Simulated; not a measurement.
# YSi2Ni2: one candidate structure, part 2 of 2

Aim: relax YSi2Ni2 from this start, structure listed in a database for this formula (I4/mmm, No. 139), and see where it ends.

DFT PBE, scalar-relativistic, plane waves, PAW. Earlier steps stand in the parts before.

### Step 3. Full relaxation

Input file input.yaml:

```yaml
crystal:
  lattice:
    - [-1.9726125887, 1.9726125887, 4.7491860606]
    - [1.9726125887, -1.9726125887, 4.7491860606]
    - [1.9726125887, 1.9726125887, -4.7491860606]
  atoms:
    - { symbol: "Y", position: [0.0, 0.0, 0.0] }
    - { symbol: Si, position: [0.62776316, 0.62776316, 0.0] }
    - { symbol: Si, position: [0.37223684, 0.37223684, 0.0] }
    - { symbol: Ni, position: [0.25, 0.75, 0.5] }
    - { symbol: Ni, position: [0.75, 0.25, 0.5] }
basis:
  ecutwfc: 420
kpoints:
  mp_grid: { grid: [14, 14, 14] }
hamiltonian:
  xc: pbe
scf:
  occupations: { method: gaussian, width: 0.1 }
output:
  forces: true
  stress: true
  eigenvalues: true
relax:
  adjacent_minimum: "off"
  f_tol: 0.01
  max_steps: 80
  cell: { stress_tol: 0.05 }
```

The run is started by

```bash
> dft run input.yaml --threads 1 --pin off --max-ram 2560MiB --backend cpu --events-out ev --progress --plain --runs-dir out
```

The program printed:

```text
Warning: RAYON_NUM_THREADS=1 ignored (pool sized by the plan → 1); use --threads N
Engine: dft, aarch64-unknown-linux-gnu
Pseudopotentials: kind: paw
Pseudopotential: Y, paw, valence charge 11, recommended cutoff 420 eV (normal), Y.paw
Pseudopotential: Si, paw, valence charge 4, recommended cutoff 420 eV (normal), Si.paw
Pseudopotential: Ni, paw, valence charge 18, recommended cutoff 420 eV (normal), Ni.paw
Functional definition: PBE
  parameter kappa = 0.804
  parameter beta = 0.06672455060314922
  exchange = pbe_x(kappa = kappa, mu = beta*pi^2/3)
  correlation = pbe_c(beta = beta)
Crystal: 5 atoms, lattice volume = 73.920 Å³
Basis set: ecut = 420 eV, 1459 PW (Γ), exchange–correlation on 80×80×80 points (8 copies of the dense FFT grid, shifted against one another)
Bands: 33, of which v1, the nominal top of the filled ones, is band 28 counted from 1 (27 counted from 0)
Symmetry: 16 space group operations
Space group: I4/mmm (ITA 139), of the structure as read, at distance tolerance 4.2e-5 Å
k-points: 244 of 2744
Non-local potential: Y, projectors of the file, l = 0: 3, l = 1: 2, l = 2: 2, l = 3: 1
Non-local potential: Si, projectors of the file, l = 0: 2, l = 1: 2, l = 2: 2
Non-local potential: Ni, projectors of the file, l = 0: 3, l = 1: 2, l = 2: 3, l = 3: 1
PAW form: soft (Blöchl's): semilocal exchange-correlation on the pseudo side does not see the compensation charge
PAW one-centre angular grid: Y, 590 points (default); XC on 64 Gauss nodes
PAW one-centre angular grid: Si, 110 points (default); XC on 64 Gauss nodes
PAW one-centre angular grid: Ni, 590 points (default); XC on 64 Gauss nodes
Initial density: superposition of atomic densities (neutral atoms: chi_scale 0, normalization atom), corrected by the library's trained network
Initial wavefunctions: pseudopotential atomic-orbital guess
Functional: x = pbe(κ = 0.804, μ = 0.2195149727645171), c = pbe(β = 0.06672455060314922)
SCF iter   1: F=—  HF=-16804.044468 eV  |F-HF|=—  |Δ(HF+E_count)|=         —  Δρ=4.81e-3  dr2=1.51e-2  ethr=1.77e-3  ⟨swp⟩=5.5  Hψ=31728  notcnv=0
preconditioner: auto → Kerker (q_TF=auto, 2.597 Å⁻¹)  [metal: Δε(μ)=0.001 eV  Ē_g=9.167 eV  σ=0.100 eV  W_gap=0.01  n_scr=22 (ndim 8)  ℏωp=26.3 eV  f_vac=0.000  D(μ)=2.89/eV (n_scr^D=32)]
SCF iter   2: F=—  HF=-16804.044002 eV  |F-HF|=—  |Δ(HF+E_count)|=   4.66e-4  Δρ=1.18e-3  dr2=1.48e-3  ethr=2.74e-5  ⟨swp⟩=2.1  Hψ=13538  notcnv=0
SCF iter   3: F=—  HF=-16804.043798 eV  |F-HF|=—  |Δ(HF+E_count)|=   2.03e-4  Δρ=7.06e-4  dr2=5.57e-4  ethr=2.69e-6  ⟨swp⟩=2.3  Hψ=11817  notcnv=0
SCF iter   4: F=—  HF=-16804.043731 eV  |F-HF|=—  |Δ(HF+E_count)|=   6.72e-5  Δρ=1.56e-4  dr2=2.22e-5  ethr=1.01e-6  ⟨swp⟩=2.1  Hψ=9736  notcnv=0
SCF iter   5: F=—  HF=-16804.043726 eV  |F-HF|=—  |Δ(HF+E_count)|=   4.72e-6  Δρ=7.14e-5  dr2=3.71e-6  ethr=4.03e-8  ⟨swp⟩=2.1  Hψ=12249  notcnv=0
SCF iter   6: F=—  HF=-16804.043726 eV  |F-HF|=—  |Δ(HF+E_count)|=   2.09e-7  Δρ=1.83e-5  dr2=1.91e-7  ethr=6.75e-9  ⟨swp⟩=2.0  Hψ=10177  notcnv=0
SCF iter   7: F=-16804.043726 eV  HF=-16804.043726 eV  |F-HF|=6.52e-9  |Δ(HF+E_count)|=   2.67e-8  Δρ=2.78e-6  dr2=7.79e-9  ethr=1.82e-10  ⟨swp⟩=6.6  Hψ=33632  notcnv=0
SCF 1 converged in 7 iterations: F = -16804.043726 eV  dr2 = 7.79e-9
relax step   1: F+E_penalty+E_count = -16804.04372605 eV  Δ(F+E_penalty+E_count) = +0.000e0 eV  max|allowed force component| = 1.724e-1 eV/Å  Δτ_max = 0.0000 Å  P = +2.708 GPa  Ω = 73.920 Å³  (7 SCF iters, dr2 threshold 1.00e-7 eV, accepted)
Crystal: 5 atoms, lattice volume = 75.006 Å³
Basis set: ecut = 420 eV, 1475 PW (Γ), exchange–correlation on 80×80×80 points (8 copies of the dense FFT grid, shifted against one another)
Initial density: handed on by an earlier stage of this run
Initial wavefunctions: those handed on with the density
iter 1 solved again at ethr=1.62e-5 eV; its pass at ethr=3.10e-3 eV (dr2=8.91e-3 eV) is discarded
SCF iter   1: F=—  HF=-16804.055249 eV  |F-HF|=—  |Δ(HF+E_count)|=         —  Δρ=3.81e-3  dr2=9.36e-3  ethr=1.62e-5  ⟨swp⟩=1.0  Hψ=38305  notcnv=0
preconditioner: auto → Kerker (q_TF=auto, 2.591 Å⁻¹)  [metal: Δε(μ)=0.003 eV  Ē_g=9.100 eV  σ=0.100 eV  W_gap=0.02  n_scr=22 (ndim 8)  ℏωp=26.1 eV  f_vac=0.000  D(μ)=2.89/eV (n_scr^D=32)]
SCF iter   2: F=—  HF=-16804.054456 eV  |F-HF|=—  |Δ(HF+E_count)|=   7.93e-4  Δρ=9.15e-4  dr2=9.31e-4  ethr=1.62e-5  ⟨swp⟩=1.0  Hψ=8061  notcnv=0
SCF iter   3: F=—  HF=-16804.054333 eV  |F-HF|=—  |Δ(HF+E_count)|=   1.23e-4  Δρ=3.26e-4  dr2=1.53e-4  ethr=1.69e-6  ⟨swp⟩=1.0  Hψ=8053  notcnv=0
SCF iter   4: F=—  HF=-16804.054318 eV  |F-HF|=—  |Δ(HF+E_count)|=   1.49e-5  Δρ=1.07e-4  dr2=9.02e-6  ethr=2.78e-7  ⟨swp⟩=2.1  Hψ=9776  notcnv=0
SCF iter   5: F=—  HF=-16804.054317 eV  |F-HF|=—  |Δ(HF+E_count)|=   1.04e-6  Δρ=3.13e-5  dr2=7.41e-7  ethr=1.64e-8  ⟨swp⟩=2.1  Hψ=11994  notcnv=0
SCF iter   6: F=-16804.054317 eV  HF=-16804.054317 eV  |F-HF|=2.41e-8  |Δ(HF+E_count)|=   4.42e-9  Δρ=6.40e-6  dr2=2.61e-8  ethr=9.09e-10  ⟨swp⟩=5.8  Hψ=34955  notcnv=0
SCF 2 converged in 6 iterations: F = -16804.054317 eV  dr2 = 2.61e-8
relax step   2: F+E_penalty+E_count = -16804.05431692 eV  Δ(F+E_penalty+E_count) = -1.059e-2 eV  max|allowed force component| = 1.272e-1 eV/Å  Δτ_max = 0.0015 Å  P = +0.584 GPa  Ω = 75.006 Å³  energy of the carried Pulay correction = -2.228e-4 eV  (6 SCF iters, dr2 threshold 5.00e-7 eV, accepted)
Crystal: 5 atoms, lattice volume = 75.268 Å³
Basis set: ecut = 420 eV, 1491 PW (Γ), exchange–correlation on 80×80×80 points (8 copies of the dense FFT grid, shifted against one another)
iter 1 solved again at ethr=4.49e-7 eV; its pass at ethr=3.10e-3 eV (dr2=2.47e-4 eV) is discarded
SCF iter   1: F=—  HF=-16804.055465 eV  |F-HF|=—  |Δ(HF+E_count)|=         —  Δρ=7.15e-4  dr2=2.59e-4  ethr=4.49e-7  ⟨swp⟩=2.0  Hψ=37542  notcnv=0
preconditioner: auto → Kerker (q_TF=auto, 2.589 Å⁻¹)  [metal: Δε(μ)=0.001 eV  Ē_g=9.071 eV  σ=0.100 eV  W_gap=0.01  n_scr=22 (ndim 8)  ℏωp=26.0 eV  f_vac=0.000  D(μ)=2.99/eV (n_scr^D=32)]
SCF iter   2: F=—  HF=-16804.055428 eV  |F-HF|=—  |Δ(HF+E_count)|=   3.74e-5  Δρ=1.88e-4  dr2=3.31e-5  ethr=4.49e-7  ⟨swp⟩=2.4  Hψ=10524  notcnv=0
SCF iter   3: F=—  HF=-16804.055418 eV  |F-HF|=—  |Δ(HF+E_count)|=   9.30e-6  Δρ=7.34e-5  dr2=7.00e-6  ethr=6.01e-8  ⟨swp⟩=2.0  Hψ=9780  notcnv=0
SCF iter   4: F=—  HF=-16804.055417 eV  |F-HF|=—  |Δ(HF+E_count)|=   1.67e-6  Δρ=4.24e-5  dr2=1.50e-6  ethr=1.27e-8  ⟨swp⟩=2.1  Hψ=11707  notcnv=0
iter 5 did not close the SCF: its close was put off for the readings that it lacked (scf_convergence_deferred on its scf_iter line)
SCF iter   5: F=-16804.055416 eV  HF=-16804.055416 eV  |F-HF|=6.15e-10  |Δ(HF+E_count)|=   1.52e-7  Δρ=4.20e-6  dr2=9.87e-9  ethr=2.73e-9  ⟨swp⟩=1.8  Hψ=8530  notcnv=0
SCF iter   6: F=-16804.055416 eV  HF=-16804.055416 eV  |F-HF|=1.04e-9  |Δ(HF+E_count)|=   2.11e-9  Δρ=1.50e-6  dr2=1.77e-9  ethr=1.79e-11  ⟨swp⟩=1.8  Hψ=24087  notcnv=0
SCF 3 converged in 6 iterations: F = -16804.055416 eV  dr2 = 1.77e-9
relax step   3: F+E_penalty+E_count = -16804.05541638 eV  Δ(F+E_penalty+E_count) = -1.099e-3 eV  max|allowed force component| = 6.173e-2 eV/Å  Δτ_max = 0.0034 Å  P = +0.035 GPa  Ω = 75.268 Å³  energy of the carried Pulay correction = -2.762e-4 eV  (6 SCF iters, dr2 threshold 5.00e-7 eV, accepted)
Crystal: 5 atoms, lattice volume = 75.257 Å³
iter 1 solved again at ethr=4.69e-7 eV; its pass at ethr=3.10e-3 eV (dr2=2.58e-4 eV) is discarded
SCF iter   1: F=—  HF=-16804.055721 eV  |F-HF|=—  |Δ(HF+E_count)|=         —  Δρ=3.86e-4  dr2=2.59e-4  ethr=4.69e-7  ⟨swp⟩=1.9  Hψ=31122  notcnv=0
preconditioner: auto → Kerker (q_TF=auto, 2.589 Å⁻¹)  [metal: Δε(μ)=0.004 eV  Ē_g=9.066 eV  σ=0.100 eV  W_gap=0.02  n_scr=22 (ndim 8)  ℏωp=26.0 eV  f_vac=0.000  D(μ)=3.04/eV (n_scr^D=32)]
SCF iter   2: F=—  HF=-16804.055694 eV  |F-HF|=—  |Δ(HF+E_count)|=   2.66e-5  Δρ=2.08e-4  dr2=9.87e-5  ethr=4.69e-7  ⟨swp⟩=1.0  Hψ=8052  notcnv=0
SCF iter   3: F=—  HF=-16804.055670 eV  |F-HF|=—  |Δ(HF+E_count)|=   2.40e-5  Δρ=7.53e-5  dr2=4.85e-6  ethr=1.79e-7  ⟨swp⟩=2.0  Hψ=11503  notcnv=0
iter 4 did not close the SCF: its close was put off for the readings that it lacked (scf_convergence_deferred on its scf_iter line)
SCF iter   4: F=-16804.055670 eV  HF=-16804.055670 eV  |F-HF|=1.02e-7  |Δ(HF+E_count)|=   5.93e-7  Δρ=2.12e-5  dr2=2.18e-7  ethr=8.82e-9  ⟨swp⟩=2.2  Hψ=10360  notcnv=0
iter 5 did not close the SCF: its close was put off for the readings that it lacked (scf_convergence_deferred on its scf_iter line)
SCF iter   5: F=-16804.055670 eV  HF=-16804.055670 eV  |F-HF|=7.38e-9  |Δ(HF+E_count)|=   4.01e-8  Δρ=3.32e-6  dr2=1.54e-8  ethr=3.96e-10  ⟨swp⟩=2.4  Hψ=13761  notcnv=0
SCF iter   6: F=-16804.055670 eV  HF=-16804.055670 eV  |F-HF|=8.11e-10  |Δ(HF+E_count)|=   2.59e-9  Δρ=1.27e-6  dr2=1.53e-9  ethr=2.81e-11  ⟨swp⟩=2.0  Hψ=24696  notcnv=0
SCF 4 converged in 6 iterations: F = -16804.055670 eV  dr2 = 1.53e-9
relax step   4: F+E_penalty+E_count = -16804.05566964 eV  Δ(F+E_penalty+E_count) = -2.533e-4 eV  max|allowed force component| = 5.570e-4 eV/Å  Δτ_max = 0.0041 Å  P = -0.007 GPa  Ω = 75.257 Å³  energy of the carried Pulay correction = -2.740e-4 eV  (6 SCF iters, dr2 threshold 2.38e-7 eV, accepted)
Initial wavefunctions: pseudopotential atomic-orbital guess (no wavefunctions were taken with the density)
iter 1 solved again at ethr=4.67e-7 eV; its pass at ethr=3.10e-3 eV (dr2=2.57e-4 eV) is discarded
SCF iter   1: F=—  HF=-16804.055625 eV  |F-HF|=—  |Δ(HF+E_count)|=         —  Δρ=3.46e-4  dr2=1.89e-6  ethr=4.67e-7  ⟨swp⟩=3.0  Hψ=50701  notcnv=0
preconditioner: auto → Kerker (q_TF=auto, 2.589 Å⁻¹)  [metal: Δε(μ)=0.005 eV  Ē_g=9.068 eV  σ=0.100 eV  W_gap=0.03  n_scr=22 (ndim 8)  ℏωp=26.0 eV  f_vac=0.000  D(μ)=3.03/eV (n_scr^D=32)]
SCF iter   2: F=—  HF=-16804.055856 eV  |F-HF|=—  |Δ(HF+E_count)|=   2.32e-4  Δρ=1.76e-4  dr2=5.11e-7  ethr=3.44e-9  ⟨swp⟩=2.0  Hψ=12267  notcnv=0
SCF iter   3: F=—  HF=-16804.055937 eV  |F-HF|=—  |Δ(HF+E_count)|=   8.03e-5  Δρ=6.52e-6  dr2=1.39e-8  ethr=9.29e-10  ⟨swp⟩=1.0  Hψ=8054  notcnv=0
SCF iter   4: F=—  HF=-16804.055937 eV  |F-HF|=—  |Δ(HF+E_count)|=   2.63e-8  Δρ=8.84e-7  dr2=2.41e-10  ethr=2.53e-11  ⟨swp⟩=2.0  Hψ=11263  notcnv=0
SCF iter   5: F=—  HF=-16804.055937 eV  |F-HF|=—  |Δ(HF+E_count)|=  8.95e-10  Δρ=3.61e-7  dr2=1.02e-10  ethr=1.00e-12  ⟨swp⟩=2.1  Hψ=12751  notcnv=0
SCF iter   6: F=-16804.055937 eV  HF=-16804.055937 eV  |F-HF|=0.00e0  |Δ(HF+E_count)|=  1.46e-11  Δρ=4.98e-8  dr2=4.25e-12  ethr=1.00e-12  ⟨swp⟩=3.8  Hψ=24020  notcnv=0
SCF 5 converged in 6 iterations: F = -16804.055937 eV  dr2 = 4.25e-12
relax step   5: F+E_penalty+E_count = -16804.05593658 eV  Δ(F+E_penalty+E_count) = -2.669e-4 eV  max|allowed force component| = 4.749e-4 eV/Å  Δτ_max = 0.0000 Å  P = -0.007 GPa  Ω = 75.257 Å³  stress off target by 9.63e-3 GPa  SCF on the basis re-selected at this cell (its energy is not comparable with the rows above)  (6 SCF iters)
basis re-selected at this cell: Δ(F+E_penalty+E_count) = -2.669e-4 eV, ΔP = +0.001 GPa vs the last step (what re-selecting the basis moved, of the pressure what is left beyond the Pulay correction that the steps carried, after the strain that the cell walked since its last selection, with what the two solves' SCF thresholds leave and, on support functions, any second-order correction that the steps lacked; it is no measure of the basis error at this ecutwfc). This SCF's stress stands 9.63e-3 GPa from its target on what of the cell is left free (relax.cell.stress_tol is 5.00e-2 GPa) and its largest allowed force component is 4.75e-4 eV/Å (relax.f_tol is 1.00e-2 eV/Å): within both
SCF converged after 6 iterations
Free energy (F): -16804.055937 eV
Harris-Foulkes:  -16804.055937 eV  (|F-HF|=0.00e0)
Internal energy: -16804.040808 eV  (E = F + TS)
E sigma→0 (E₀):  -16804.048372 eV
Entropy (-TS):   -0.015129 eV (-3.026 meV/atom)
Fermi energy:    13.250183 eV
--- Per-component energies (eV) ---
  E_band       = -764.986450
  E_kinetic    = 960.360527
  E_local      = -10224.991997  (includes V_loc(G=0)·N_el)
  E_nonlocal   = 1371.335680
  E_hartree    = 4379.453080
  E_xc         = -458.202953
  E_vxc        = -517.889103  (∫ρ·V_xc dr)
  E_paw        = -7112.260453  (= ΣΔE_a)
  E_vpaw       = -1112.708843  (= ΣTr[D̂ρ^β])
  E_aug_tail   = 0.001007  (compensation charges beyond the density's cutoff)
  E_ewald      = -5719.735699
  E_smearing   = -0.015129  (= −TS)
  E_closure    = -0.000000  (closes the sum)
  Σ components = -16804.055937   (vs F -16804.055937, Δ=0.00e0)
--- Forces (eV/Å), atoms counted from 1 ---
  atom   1  Y     -0.00000000     0.00000000     0.00000000
  atom   2  Si     0.00000000    -0.00000000    -0.00047491
  atom   3  Si     0.00000000    -0.00000000     0.00047491
  atom   4  Ni     0.00000000     0.00000000     0.00000000
  atom   5  Ni     0.00000000    -0.00000000     0.00000000
  max |Σ_I F_I| component: 2.08e-17 eV/Å
--- Stress (GPa, compression-positive) ---
       -0.005236       0.000000       0.000000
        0.000000      -0.005236       0.000000
        0.000000       0.000000      -0.009632
  P = ⅓ Tr σ = -0.0067 GPa (-0.067 kbar)
--- Band table (eV; the first three rows and the last of 244) ---
  k-point 0: bands = ["-90.0245", "-90.0205", "-50.4394", "-50.4394", "-50.4311", "-50.4258", "-50.4116", "-50.4116", "-28.8249", "-8.8897", "-8.8268", "-8.8268", "2.2837", "6.7316", "7.6418", "9.9226", "9.9226", "10.2479", "10.7259", "10.9967", "10.9967", "11.4956", "11.7353", "11.8497", "12.0134", "12.0134", "12.4504", "12.7875", "15.0530", "15.0530", "16.2585", "16.7636", "17.7258"]
  k-point 1: bands = ["-90.0244", "-90.0206", "-50.4396", "-50.4379", "-50.4310", "-50.4259", "-50.4131", "-50.4114", "-28.8242", "-8.8882", "-8.8350", "-8.8328", "2.3799", "6.7049", "7.7198", "9.7791", "9.9363", "10.3038", "10.6302", "10.7715", "11.1775", "11.4641", "11.7291", "11.8075", "11.8384", "11.9914", "12.6124", "12.7109", "14.4166", "15.3006", "16.6629", "17.1454", "17.5048"]
  k-point 2: bands = ["-90.0241", "-90.0208", "-50.4400", "-50.4337", "-50.4306", "-50.4263", "-50.4174", "-50.4111", "-28.8224", "-8.8840", "-8.8566", "-8.8495", "2.6546", "6.6419", "7.9144", "9.4691", "9.9783", "10.1712", "10.3990", "10.5544", "11.4277", "11.4477", "11.6767", "11.6819", "11.6984", "11.9283", "12.5567", "12.7566", "13.6674", "15.9281", "16.9933", "17.0713", "18.0408"]
  k-point 243: bands = ["-90.0245", "-90.0205", "-50.4394", "-50.4394", "-50.4311", "-50.4258", "-50.4116", "-50.4116", "-28.8245", "-8.9116", "-8.8270", "-8.8270", "3.7863", "3.8182", "8.7748", "9.9089", "9.9089", "10.2937", "10.6410", "10.6874", "10.7245", "10.7245", "11.8670", "12.3769", "12.3769", "12.4503", "13.6462", "13.7232", "16.0893", "16.1865", "16.1865", "16.7454", "17.2954"]
--- Relaxed structure (4 steps of the walk, 4 accepted, 1 SCFs on fresh bases) ---
  F+E_penalty+E_count = -16804.05593658 eV   max|allowed force component| = 4.749e-4 eV/Å   (the final SCF, on the basis selected at the relaxed cell)
  cell:  # Å, volume = 75.2574 Å³
    - [-1.9854211600704956, 1.9854211600704956, 4.7729150369783655]
    - [1.9854211600704956, -1.9854211600704956, 4.7729150369783655]
    - [1.9854211600704956, 1.9854211600704956, -4.7729150369783655]
  atoms:
    - { symbol: Y, position: [-1.8263376648562387e-20, -1.826337664856262e-20, -2.1479361441387923e-34] }
    - { symbol: Si, position: [0.6271365735744837, 0.6271365735744837, 3.234108398845341e-35] }
    - { symbol: Si, position: [0.3728634264255163, 0.3728634264255163, 3.234108398845341e-35] }
    - { symbol: Ni, position: [0.24999999999999997, 0.75, 0.49999999999999994] }
    - { symbol: Ni, position: [0.75, 0.24999999999999997, 0.49999999999999994] }
```

Wall time 2.7 min (1 thread of Arm Neoverse V2, shared host); peak memory 0.73 GiB.

Step by step:

| step | energy from step 1 (eV/cell) | largest force component (eV/Å) | pressure (GPa) | volume (Å³) |
| --- | --- | --- | --- | --- |
| 1 | 0.0000 | 0.1724 | 2.71 | 73.92 |
| 2 | -0.0106 | 0.1272 | 0.58 | 75.01 |
| 3 | -0.0117 | 0.0617 | 0.03 | 75.27 |
| 4 | -0.0119 | 0.0006 | -0.01 | 75.26 |
| 5 | -0.0122 | 0.0005 | -0.01 | 75.26 |

Step 1 is the start. Step 5 repeats the geometry before it on a plane-wave basis chosen anew for that cell, so its energy need not be comparable with the rows above.

Lengths and angles in the start's conventional setting:

|  | before | after | change |
| --- | --- | --- | --- |
| a (Å) | 3.945 | 3.971 | +0.6 % |
| b (Å) | 3.945 | 3.971 | +0.6 % |
| c (Å) | 9.498 | 9.546 | +0.5 % |
| volume (Å³/atom) | 14.78 | 15.05 | +1.8 % |
| shortest distance (Å) | 2.289 | 2.306 | +0.7 % |
| space group (0.01 Å) | I4/mmm | I4/mmm | same |

The run keeps the 16 symmetry operations of the start, so it could not have lowered the symmetry.

### Step 4. Changed: dispersion d3bj, mixing.algorithm broyden, mixing.beta 0.5

Input file input.yaml:

```yaml
crystal:
  lattice:
    - [-1.9854211601, 1.9854211601, 4.772915037]
    - [1.9854211601, -1.9854211601, 4.772915037]
    - [1.9854211601, 1.9854211601, -4.772915037]
  atoms:
    - { symbol: "Y", position: [0.0, 0.0, 0.0] }
    - { symbol: Si, position: [0.6271365736, 0.6271365736, 0.0] }
    - { symbol: Si, position: [0.3728634264, 0.3728634264, 0.0] }
    - { symbol: Ni, position: [0.25, 0.75, 0.5] }
    - { symbol: Ni, position: [0.75, 0.25, 0.5] }
basis:
  ecutwfc: 420
kpoints:
  mp_grid: { grid: [14, 14, 14] }
hamiltonian:
  xc: pbe
  dispersion: d3bj
scf:
  occupations: { method: gaussian, width: 0.1 }
  mixing: { algorithm: broyden, beta: 0.5 }
output:
  forces: true
  eigenvalues: true
  stress: true
```

The run is started by

```bash
> dft run input.yaml --threads 1 --pin off --max-ram 2560MiB --backend cpu --events-out ev --progress --plain --runs-dir out
```

The program printed, shortened:

```text
Warning: RAYON_NUM_THREADS=1 ignored (pool sized by the plan → 1); use --threads N
[...]
[... 5 set-up lines as earlier in the session ...]
[...]
Crystal: 5 atoms, lattice volume = 75.257 Å³
Basis set: ecut = 420 eV, 1491 PW (Γ), exchange–correlation on 80×80×80 points (8 copies of the dense FFT grid, shifted against one another)
Bands: 33, of which v1, the nominal top of the filled ones, is band 28 counted from 1 (27 counted from 0)
[... 2 set-up lines as earlier in the session ...]
k-points: 244 of 2744
[...]
SCF converged after 10 iterations
Stability not checked: this state was not tested for a lower state beside it, because the mixer in use, unlike msr1, does not test its closes by its own steps (another_mixer; see scf.mixing.algorithm and scf.lower_state_search)
Free energy (F): -16806.243744 eV
[...]
E sigma→0 (E₀):  -16806.236179 eV
Entropy (-TS):   -0.015129 eV (-3.026 meV/atom)
Fermi energy:    13.250214 eV
[...]
--- Forces (eV/Å), atoms counted from 1 ---
  atom   1  Y      0.00000000     0.00000000    -0.00000000
  atom   2  Si     0.00000000    -0.00000000    -0.00730352
  atom   3  Si    -0.00000000    -0.00000000     0.00730352
  atom   4  Ni     0.00000000    -0.00000000     0.00000000
  atom   5  Ni    -0.00000000     0.00000000     0.00000000
[...]
--- Stress (GPa, compression-positive) ---
       -4.659799       0.000000      -0.000000
        0.000000      -4.659799      -0.000000
        0.000000       0.000000      -4.600101
  P = ⅓ Tr σ = -4.6399 GPa (-46.399 kbar)
--- Band table (eV; the first three rows and the last of 244) ---
[...]
```

Run time: 36 s. Hardware: 1 thread of Arm Neoverse V2, shared host; peak memory 0.69 GiB.

| run | ending | energy change | pressure (GPa) | gap (eV) | force (eV/Å) | cycles | time |
| --- | --- | --- | --- | --- | --- | --- | --- |
| step 3 | converged | 0 | 0.0 | 0.00 | 0.00 | - | 2.7 min |
| variant | converged | -437.6 meV/atom (offset of the dispersion model) | -4.6 | 0.00 | 0.01 | 10 | 36 s |

Changing the dispersion term and mixing moves the energy by -437.6 meV/atom, and the pressure goes from 0.0 to -4.6 GPa. Mixing only sets the path, so the shift comes from the other change. The dispersion term adds attraction between atoms and pulls the pressure down.

### Step 5. Results

What follows sums up all 2 parts. Changes of volume or cell count from the first structure of part 1.

Formation energies count from the elements, computed with the same settings in runs not shown here.

| quantity | value |
| --- | --- |
| cell (conventional) | a = 3.971 Å, b = 3.971 Å, c = 9.546 Å, α = 90.00°, β = 90.00°, γ = 90.00° |
| space group | I4/mmm (No. 139) |
| volume | 15.05 Å³/atom |
| gap on the mesh | none (metal) |
| formation energy from the elements | -0.864 eV/atom |

The space group stayed I4/mmm, and from the first guess the volume went from 14.78 to 15.05 Å³/atom. With -0.86 eV/atom it lies under the elements, which doesn't yet make it stable against other compounds of them. A spin-polarised run here lost its starting moments, which speaks against magnetism, though one start doesn't rule it out.
